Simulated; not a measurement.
# YCl: response to strain, part 2 of 2

YCl is deformed so: equal xx and yy strain of -1 %. What stress and forces result, by LAPW, PAW and all-electron datasets made for the crystal?

DFT PBEsol; a database cell (COD). «Crystal datasets» are all-electron PAW datasets made for this crystal. Earlier steps stand in the parts before.

## 5. All-electron PAW on datasets made for the crystal

input.yaml

```yaml
crystal:
  lattice:
    - [1.8573891168, 1.0723641065, 9.175]
    - [-1.8573891168, 1.0723641065, 9.175]
    - [0.0, -2.1447282131, 9.175]
  atoms:
    - { symbol: "Y", position: [0.21683, 0.21683, 0.21683] }
    - { symbol: "Y", position: [0.78317, 0.78317, 0.78317] }
    - { symbol: Cl, position: [0.3883, 0.3883, 0.3883] }
    - { symbol: Cl, position: [0.6117, 0.6117, 0.6117] }
kpoints:
  mp_grid: { grid: [8, 8, 8] }
scf:
  occupations: { method: fermi_dirac, width: 0.02 }
hamiltonian:
  xc: pbesol
  pseudopotentials: { kind: all_electron, datasets: crystal }
output:
  forces: true
  stress: true
  eigenvalues: true
  efg: { contact_densities: true }
```

On the command line:

```bash
dft run input.yaml --threads 1 --pin off --max-ram 4096MiB --backend cpu --events-out ev --progress --plain --runs-dir out
```

Standard output:

```text
basis.fft_grid_basis auto: the FFT boxes are laid along the combinations [[1, 0, -1], [0, 1, -1], [0, 0, 1]] of the cell's own vectors, 3.715, 3.715 and 9.422 Å long. The dense box has 18×18×48 points. Along the cell's own vectors, as sized, it would have 48×48×48, 7.11 times as many. Of the 12 symmetry operations that the crystal satisfies within crystal.symmetry.tolerance (time reversal apart; of a slab, those that keep its plane) the dense box along the cell's own vectors carries 12, and the one as laid loses 8 of those. basis.fft_grid_basis: typed keeps the cell's own vectors: state it where this run's energies or levels are differenced outside the engine with another run's, or held beside a run that keeps those vectors.
hamiltonian.pseudopotentials.datasets: crystal makes datasets for this crystal and solves the spheres of its atoms anew in each pass: cutoff 220.0 eV, the density's 880.0 eV; for an error of 0.50 meV an atom under PBE, 2.0 meV for the cell; an energy difference from a run of another recipe may be off by several times the error for the cell, under r2SCAN by more, where some 0.1 meV an atom stays at smaller errors; Cl in spheres of 1.355 Å, 7 of its electrons in bands; Y in spheres of 1.376 Å, 11 of its electrons in bands
band count auto-derived: 29 (N_el = 36.0; filled up to band 18; 22 by the electrons, moments and atoms)
Y: output.efg is read without spin–orbit coupling, which moves field gradients at and beside such atoms by some per cent and up to a factor of two; PAW files take it under magnetization.noncollinear and magnetization.spin_orbit
Engine: dft
Pseudopotentials: kind: all_electron
Pseudopotential: Y, paw, valence charge 11, recommended cutoff 220 eV (normal), Koelling and Harmon's equation, gaussian nucleus
Pseudopotential: Cl, paw, valence charge 7, recommended cutoff 220 eV (normal), Koelling and Harmon's equation, gaussian nucleus
Functional definition: PBEsol
  exchange = pbesol_x
  correlation = pbesol_c
Crystal: 4 atoms, lattice volume = 109.648 Å³
Basis set: ecut = 220 eV, 827 PW (Γ), FFT grids on a1−a3, a2−a3, a3, exchange–correlation on 36×36×96 points (8 copies of the dense FFT grid, shifted against one another)
Bands: 29, of which v1, the nominal top of the filled ones, is band 18 counted from 1 (17 counted from 0)
Symmetry: 12 space group operations
Space group: R-3m (ITA 166), of the structure as read, at distance tolerance 4.8e-5 Å
k-points: 65 of 512
Non-local potential: Y, projectors of the file, l = 0: 2, l = 1: 2, l = 2: 2
Non-local potential: Cl, projectors of the file, l = 0: 1, l = 1: 1
PAW form: soft (Blöchl's): semilocal exchange-correlation on the pseudo side does not see the compensation charge
PAW one-centre angular grid: Y, 590 points (default); XC on its mesh's 1893 points in the sphere
PAW one-centre angular grid: Cl, 110 points (default); XC on its mesh's 1975 points in the sphere
Initial density: superposition of atomic densities (neutral atoms: chi_scale 0, normalization atom)
Initial wavefunctions: pseudopotential atomic-orbital guess
Functional: x = pbesol(κ = 0.804, μ = 0.12345679012345678), c = pbesol(β = 0.046)
iter 1 solved again at ethr=4.99e-3 eV; its pass at ethr=1.00e-1 eV (dr2=1.80e0 eV) is discarded
SCF iter   1: F=—  HF=-209216.525476 eV  |F-HF|=—  |Δ(HF+E_count)|=         —  Δρ=2.34e-2  dr2=2.10e0  ethr=4.99e-3  ⟨swp⟩=3.8  Hψ=9854  notcnv=0
preconditioner: auto → LDOS  [metal: Δε(μ)=0.005 eV  Ē_g=7.465 eV  σ=0.020 eV  W_gap=0.06  n_scr=30 (ndim 8)  ℏωp=14.2 eV  f_vac=0.016  D(μ)=18.33/eV (n_scr^D=322)  β→1.0]
SCF iter   2: F=—  HF=-209216.182846 eV  |F-HF|=—  |Δ(HF+E_count)|=   3.43e-1  Δρ=1.82e-2  dr2=5.18e-1  ethr=4.99e-3  ⟨swp⟩=3.7  Hψ=5045  notcnv=0  defer=1
SCF iter   3: F=—  HF=-209216.135256 eV  |F-HF|=—  |Δ(HF+E_count)|=   4.76e-2  Δρ=8.29e-3  dr2=3.46e-1  ethr=1.44e-3  ⟨swp⟩=3.1  Hψ=4859  notcnv=0  defer=3
SCF iter   4: F=—  HF=-209216.118941 eV  |F-HF|=—  |Δ(HF+E_count)|=   1.63e-2  Δρ=5.14e-3  dr2=1.75e-1  ethr=9.61e-4  ⟨swp⟩=2.1  Hψ=3775  notcnv=0  defer=4
SCF iter   5: F=—  HF=-209216.101788 eV  |F-HF|=—  |Δ(HF+E_count)|=   1.72e-2  Δρ=3.33e-3  dr2=4.82e-2  ethr=4.87e-4  ⟨swp⟩=3.6  Hψ=4542  notcnv=0  defer=4
SCF iter   6: F=—  HF=-209216.096561 eV  |F-HF|=—  |Δ(HF+E_count)|=   5.23e-3  Δρ=1.59e-3  dr2=7.15e-3  ethr=1.34e-4  ⟨swp⟩=3.8  Hψ=4430  notcnv=0  defer=7
SCF iter   7: F=—  HF=-209216.096000 eV  |F-HF|=—  |Δ(HF+E_count)|=   5.61e-4  Δρ=9.89e-4  dr2=1.40e-3  ethr=1.99e-5  ⟨swp⟩=3.3  Hψ=4831  notcnv=0  defer=9
SCF iter   8: F=—  HF=-209216.096173 eV  |F-HF|=—  |Δ(HF+E_count)|=   1.73e-4  Δρ=5.28e-4  dr2=3.75e-4  ethr=3.89e-6  ⟨swp⟩=2.2  Hψ=3235  notcnv=0  defer=6
iter 9 solved again at ethr=6.99e-8 eV; its pass at ethr=1.04e-6 eV (dr2=2.52e-5 eV) is discarded
SCF iter   9: F=—  HF=-209216.096123 eV  |F-HF|=—  |Δ(HF+E_count)|=   4.98e-5  Δρ=1.78e-4  dr2=2.55e-5  ethr=6.99e-8  ⟨swp⟩=2.1  Hψ=6904  notcnv=0  defer=3
SCF iter  10: F=—  HF=-209216.096154 eV  |F-HF|=—  |Δ(HF+E_count)|=   3.17e-5  Δρ=8.56e-5  dr2=5.35e-6  ethr=6.99e-8  ⟨swp⟩=3.0  Hψ=3200  notcnv=0  defer=4
SCF iter  11: F=—  HF=-209216.096158 eV  |F-HF|=—  |Δ(HF+E_count)|=   3.66e-6  Δρ=2.86e-5  dr2=5.49e-7  ethr=1.49e-8  ⟨swp⟩=3.1  Hψ=3284  notcnv=0  defer=3
SCF iter  12: F=-209216.096159 eV  HF=-209216.096159 eV  |F-HF|=3.83e-8  |Δ(HF+E_count)|=   4.08e-7  Δρ=9.75e-6  dr2=6.57e-8  ethr=1.52e-9  ⟨swp⟩=3.0  Hψ=3219  notcnv=0  defer=1
SCF 1 converged in 12 iterations: F = -209216.096155 eV  dr2 = 6.57e-8
  Residual-converged pass: ⟨swp⟩=3.2  Hψ=4204  notcnv=0  max |occ|·‖R‖ = 6.6e-6 eV (tolerance 6.7e-6 eV)  dr2=6.73e-8  dr2_onsite=6.87e-9  max |Δocc| = 5.4e-10
SCF converged after 12 iterations
Free energy (F): -209216.096155 eV
Harris-Foulkes:  -209216.096155 eV  (|F-HF|=3.83e-8)
Internal energy: -209216.078871 eV  (E = F + TS)
E sigma→0 (E₀):  -209216.087513 eV
Entropy (-TS):   -0.017284 eV (-4.321 meV/atom)
Past the cutoff: the bands carry plane waves up to 1.75 times it, of which those up to 1.5 times it add -0.000184 eV an atom, each by itself; the spheres take 0.000152 eV an atom off the energy for waves past 1.75 times it
By the cutoff:   a pressure is off by up to 0.005 GPa (1.2 times the spheres' own share and the shells' term, over an atom's volume, and 0.004 GPa: a bound that held against runs at twice the plane waves)
Past the cutoffs: a stress includes 0.0015 GPa for waves and charges beyond them, in addition to the slope of what the spheres take
In the spheres:  the bands' charges fall short by 1.9e-7 e at most (sound up to 1e-3)
Fermi energy:    8.752623 eV
--- Per-component energies (eV) ---
  The terms above E_closure are by the made datasets' own strengths, without shells solved beside the bands.
--- Forces (eV/Å), atoms counted from 1 ---
  atom   1  Y      0.00000000    -0.00000000     0.00738469
  atom   2  Y      0.00000000     0.00000000    -0.00738469
  atom   3  Cl     0.00000000     0.00000000    -0.12828022
  atom   4  Cl     0.00000000    -0.00000000     0.12828022
  max |Σ_I F_I| component: 0.00e0 eV/Å
--- Stress (GPa, compression-positive) ---
       -0.526009       0.000000      -0.000000
        0.000000      -0.526009      -0.000000
       -0.000000      -0.000000       1.722413
  P = ⅓ Tr σ = 0.2235 GPa (2.235 kbar)
--- PAW observables at the nuclei: V_zz in 10²¹ V/m², potentials from the cell's mean, atoms counted from 1 ---
  atom   1  Y  V_zz =    -3.725825   η = 0.0000   by run symmetry: allowed
            electrostatic potential = -5710.481796 V   contact ρ = 443219.400035 e/Å³
  atom   2  Y  V_zz =    -3.725825   η = 0.0000   by run symmetry: allowed
            electrostatic potential = -5710.481796 V   contact ρ = 443219.400035 e/Å³
  atom   3  Cl V_zz =    -0.642460   η = 0.0000   by run symmetry: allowed
            electrostatic potential = -1774.452494 V   contact ρ = 24042.389418 e/Å³
  atom   4  Cl V_zz =    -0.642460   η = 0.0000   by run symmetry: allowed
            electrostatic potential = -1774.452494 V   contact ρ = 24042.389418 e/Å³
--- Band table (eV; the first three rows and the last of 65) ---
  k-point 0: bands = ["-33.8861", "-33.8434", "-14.1386", "-13.8293", "-13.7782", "-13.7782", "-13.7228", "-13.7228", "-7.8365", "-7.6273", "2.7965", "3.8283", "4.5261", "4.5261", "4.6419", "4.6419", "6.7115", "8.8035", "10.5343", "10.5343", "10.7264", "11.0960", "11.0960", "11.7432", "11.7432", "12.1107"]
  k-point 1: bands = ["-33.8803", "-33.8404", "-14.1138", "-13.8937", "-13.7933", "-13.7875", "-13.7595", "-13.7315", "-7.7882", "-7.5996", "2.9418", "3.8932", "4.2375", "4.2863", "4.4732", "4.6077", "6.9762", "8.7336", "10.0558", "10.6286", "10.7861", "11.1624", "11.2948", "11.6061", "11.9399", "12.2840"]
  k-point 2: bands = ["-33.8657", "-33.8338", "-14.0632", "-14.0138", "-13.9188", "-13.8283", "-13.7578", "-13.7535", "-7.6734", "-7.5352", "3.2056", "3.5970", "3.7223", "4.0722", "4.3553", "4.5096", "7.3977", "8.6542", "9.3235", "10.4605", "10.9193", "11.5557", "11.8988", "11.9701", "12.4314", "12.6789"]
  k-point 64: bands = ["-33.8861", "-33.8434", "-14.1372", "-13.8310", "-13.7782", "-13.7782", "-13.7228", "-13.7228", "-7.8107", "-7.6539", "2.9774", "3.5318", "4.5546", "4.5546", "4.6123", "4.6123", "7.1047", "8.4847", "10.4968", "10.4968", "10.6339", "11.1523", "11.1523", "11.7162", "11.7162", "11.8581"]
```

It took 24 s on 1 thread of Arm Neoverse V2, shared host; peak memory 0.65 GiB.

Read from it: pressure 0.22 GPa; no gap; largest force 0.128 eV/Å; Vzz Y1 -3.73 (η = 0.00), Cl3 -0.64 (η = 0.00) (10²¹ V/m²).

## 6. Side by side

Stress (GPa, compression positive):

| method | xx | yy | zz | yz | xz | xy |
| --- | --- | --- | --- | --- | --- | --- |
| LAPW | -0.53 | -0.53 | 1.72 | 0.00 | 0.00 | 0.00 |
| PAW | -0.53 | -0.53 | 1.71 | 0.00 | 0.00 | 0.00 |
| crystal datasets | -0.53 | -0.53 | 1.72 | 0.00 | 0.00 | 0.00 |

Forces (eV/Å):

| atom | LAPW x | LAPW y | LAPW z | PAW x | PAW y | PAW z | crystal datasets x | crystal datasets y | crystal datasets z |
| --- | --- | --- | --- | --- | --- | --- | --- | --- | --- |
| Y1 | 0.000 | 0.000 | 0.008 | 0.000 | 0.000 | 0.009 | 0.000 | 0.000 | 0.007 |
| Y2 | 0.000 | 0.000 | -0.008 | 0.000 | 0.000 | -0.009 | 0.000 | 0.000 | -0.007 |
| Cl3 | 0.000 | 0.000 | -0.128 | 0.000 | 0.000 | -0.126 | 0.000 | 0.000 | -0.128 |
| Cl4 | 0.000 | 0.000 | 0.128 | 0.000 | 0.000 | 0.126 | 0.000 | 0.000 | 0.128 |

```
          method  pressure (GPa)  largest force (eV/Å)  Vzz Y1 (10²¹ V/m²)  Vzz Cl3 (10²¹ V/m²)  SCF cycles, by the record's count
            LAPW            0.22                 0.128                   –                    –                                 11
             PAW            0.22                 0.126               -3.77                -0.64                                  8
crystal datasets            0.22                 0.128               -3.73                -0.64                                 12
```

## 7. Outcome

The summary covers parts 1 to 2.

| quantity | value |
| --- | --- |
| pressure | LAPW 0.22, PAW 0.22, crystal datasets 0.22 GPa |
| largest shear or deviatoric stress (LAPW) | 1.50 GPa |

What this shows: The largest part of the stress beyond the pressure is 1.50 GPa in size, in the zz component; the atoms are carried along and not relaxed. No run of the undeformed cell stands beside it, so pressure and stress hold what the given cell had before the change, as far as its symmetry allows. PAW: stress within 0.01 GPa of LAPW, forces within 2 meV/Å. Crystal datasets: stress within 0.01 GPa of LAPW, forces within 1 meV/Å.
